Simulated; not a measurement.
# GaPHS (doublet): from a generated start to a stationary point

Aim: relax a generated start of GaPHS (doublet) and see which bonds hold.

Program: an electronic-structure code, Gaussian basis. Level of theory: UKS PBE0/def2-TZVP. These are calculated values, not measurements.

## (1) The system as given

4 atoms, charge 0, spin multiplicity 2.

Atoms are counted from 1 here; the program's logs count them from 0.

Bond lengths: P1–Ga2 2.337 Å, P1–H4 1.412 Å, Ga2–S3 2.137 Å. Angles: Ga2–P1–H4 88.7°, P1–Ga2–S3 177.0°.

Coordinates:

```xyz
4
GaHPS
P    -1.6563   -0.5353   -0.0034
Ga    0.6627   -0.2437   -0.0012
S     2.7940   -0.0903    0.0007
H    -1.8005    0.8693    0.0039
```

The start was built by rule and, where that kept it together, relaxed with GFN2-xTB. Sticks and bond lists go by distance. No spin-orbit coupling is included. 

## (2) The run

in.yaml

```yaml
crystal:
  periodic: [false, false, false]
  atoms:
    - {symbol: P, position_ang: [-1.656259, -0.535272, -0.003445]}
    - {symbol: Ga, position_ang: [0.662733, -0.243712, -0.001186]}
    - {symbol: S, position_ang: [2.793995, -0.090287, 0.000711]}
    - {symbol: H, position_ang: [-1.800468, 0.869271, 0.003920]}
basis:
  gaussian: {orbitals: def2-TZVP}
magnetization: {spin_polarized: true, initial_magnetization: 1}
hamiltonian: {xc: pbe0}
relax: {f_tol: 0.004, max_steps: 80}
```

The run is started by

```console
> dft run in.yaml --threads 1 --pin off --events-out ev --progress --plain --max-ram 2176MiB
```

Output, shortened:

```text
Functional definition: PBE0
  name "PBE0"
  cite "Adamo & Barone, J. Chem. Phys. 110, 6158 (1999) doi:10.1063/1.478522"
  cite "Perdew, Burke & Ernzerhof, Phys. Rev. Lett. 77, 3865 (1996) doi:10.1103/PhysRevLett.77.3865"
  parent pbe
[...]
1010 factors; their error is unknown
[...]
mean field -72504.81167005 eV, -2664.5026833477 hartree, gradient 1.1e-5 eV, S^2 0.763037; 4 other end points of the search recorded, 0 dependent functions left out
[...]
reference -72504.81169501 eV, -2664.5026842652 hartree; 32, 31 occupied and 96, 97 virtual orbitals, 1010 factors
relax step   1: F+E_penalty+E_count = -72504.81167005 eV  Δ(F+E_penalty+E_count) = +0.000e0 eV  max|allowed force component| = 2.263e0 eV/Å  Δτ_max = 0.0000 Å  (64 SCF iters, accepted)
[...]
relax step   5: F+E_penalty+E_count = -72504.98486062 eV  Δ(F+E_penalty+E_count) = -1.586e-5 eV  max|allowed force component| = 8.080e-3 eV/Å  Δτ_max = 0.0045 Å  (29 SCF iters, accepted)
[...]
relax step   6: F+E_penalty+E_count = -72504.98486547 eV  Δ(F+E_penalty+E_count) = -4.854e-6 eV  max|allowed force component| = 2.661e-3 eV/Å  Δτ_max = 0.0013 Å  (29 SCF iters, accepted)
1010 factors; their error is unknown
[...]
mean field -72504.98486547 eV, -2664.5090481621 hartree, gradient 3.7e-5 eV, S^2 0.761170; 1 other end points of the search recorded, 0 dependent functions left out
[...]
reference -72504.98489025 eV, -2664.5090490728 hartree; 32, 31 occupied and 96, 97 virtual orbitals, 1010 factors
Total energy: -72504.98489025 eV, -2664.5090490728 hartree
Atom 0 at    -1.589002    -0.540653    -0.003515 Å, force    -0.000850    -0.002661    -0.000012 eV/Å
Atom 1 at     0.661927    -0.262858    -0.001134 Å, force     0.001728     0.000340    -0.000004 eV/Å
Atom 2 at     2.672217    -0.074834     0.000662 Å, force    -0.000484    -0.000162     0.000002 eV/Å
Atom 3 at    -1.745142     0.878344     0.003986 Å, force    -0.000394     0.002484     0.000013 eV/Å
Dipole moment:    -0.789075     0.021053    -0.000199 e Å
```

It took 33 s on 1 thread of Intel Xeon Platinum 8488C, shared host; peak memory 0.39 GiB.

Step by step:

| step | energy from step 1 (eV) | largest force component (eV/Å) |
| --- | --- | --- |
| 1 | 0.0000 | 2.2634 |
| 2 | -0.1717 | 0.1451 |
| 3 | -0.1731 | 0.0325 |
| 4 | -0.1732 | 0.0135 |
| 5 | -0.1732 | 0.0081 |
| 6 | -0.1732 | 0.0027 |

Distances of close pairs at the start and the end, largest changes first:

| bond | before (Å) | after (Å) | change (Å) |
| --- | --- | --- | --- |
| Ga2–S3 | 2.137 | 2.019 | -0.118 |
| P1–Ga2 | 2.337 | 2.268 | -0.069 |
| P1–H4 | 1.412 | 1.428 | +0.016 |

Mulliken charges at the end point, from the report:

| atom | value (e) |
| --- | --- |
| P1 | -0.12 |
| Ga2 | 0.33 |
| S3 | -0.32 |
| H4 | 0.11 |

At the end: Bond lengths: P1–Ga2 2.268 Å, P1–H4 1.428 Å, Ga2–S3 2.019 Å. Angles: Ga2–P1–H4 89.2°, P1–Ga2–S3 178.3°.

## (3) Summary of results

```
                  quantity           value
                     steps               6
             energy gained        0.173 eV
shift from the start (rms)         0.076 Å
              total energy  -72504.9849 eV
             dipole moment          3.79 D
                      ⟨S²⟩           0.761
```

**Reading.** The bonds of the start are those of the end. Ga2–S3 went from 2.137 to 2.019 Å. No vibrations were run, so this is a stationary point, not a proven minimum, and this spin need not be the ground state's.
